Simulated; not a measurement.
# La⁺ in [Xe] 5d2: an all-electron calculation

Wanted: eigenvalues, radial structure and energy terms of the lanthanum ion La+.

The numbers are computed with a radial shooting solver on a logarithmic mesh, Libxc functionals (scalar-relativistic Kohn-Sham, PBE, spin-polarised, spherical densities, point nucleus; open shells are filled with parallel spins first), except any that are marked as measured or tabulated.

## (1) Starting point

- element: lanthanum (Z = 57)
- charge: +1
- electrons: 56
- configuration: [Xe] 5d2

The outer shells:

La⁺
```
[Xe] core
5d [↑ ][↑ ][  ][  ][  ]
```

## (2) Self-consistent calculation

Input:

```text
Z 57
configuration [Xe] 5d2 6s0 4f0
relativity scalar-relativistic
functional pbe,pbe
spin polarised
nucleus point
c 137.035999084
```

Command:

```sh
$ python run_ks.py task.json out
```

The same process makes all the runs of this session.

What does the calculation give?

As calculated:

```
                        quantity                   value
                    total energy      -8493.0846 hartree
exchange-correlation share of it                  2.39 %
                            −T/E                  1.0578
          highest occupied level        5d up, -7.620 eV
    most extended occupied level  5d up, <r> = 2.87 bohr
 radius at density 0.001 e/bohr³               4.39 bohr
    maxima of the radial density                       4
         ionisation energy, NIST        11.185 (exp.) eV
```

5 principal shells are occupied and 4 maxima appear in the radial density; where shells overlap, one shows as a shoulder or not at all. Relativity lifts −T/E to 1.058. The top level binds by 7.620 eV, 68 % of the NIST ionisation energy of 11.185 eV; the potential of a semilocal functional falls off too fast, so its top eigenvalue is too shallow. Open shells are spherical and high-spin; term and fine-structure splittings are not resolved. Spin-orbit splitting is averaged out at the scalar-relativistic level.

**Sources of the measured values.**

From NIST: ionisation energy of La⁺ 11.185 eV.

Cost: the run behind this took 0.34 s of wall time on one thread (processor not recorded).
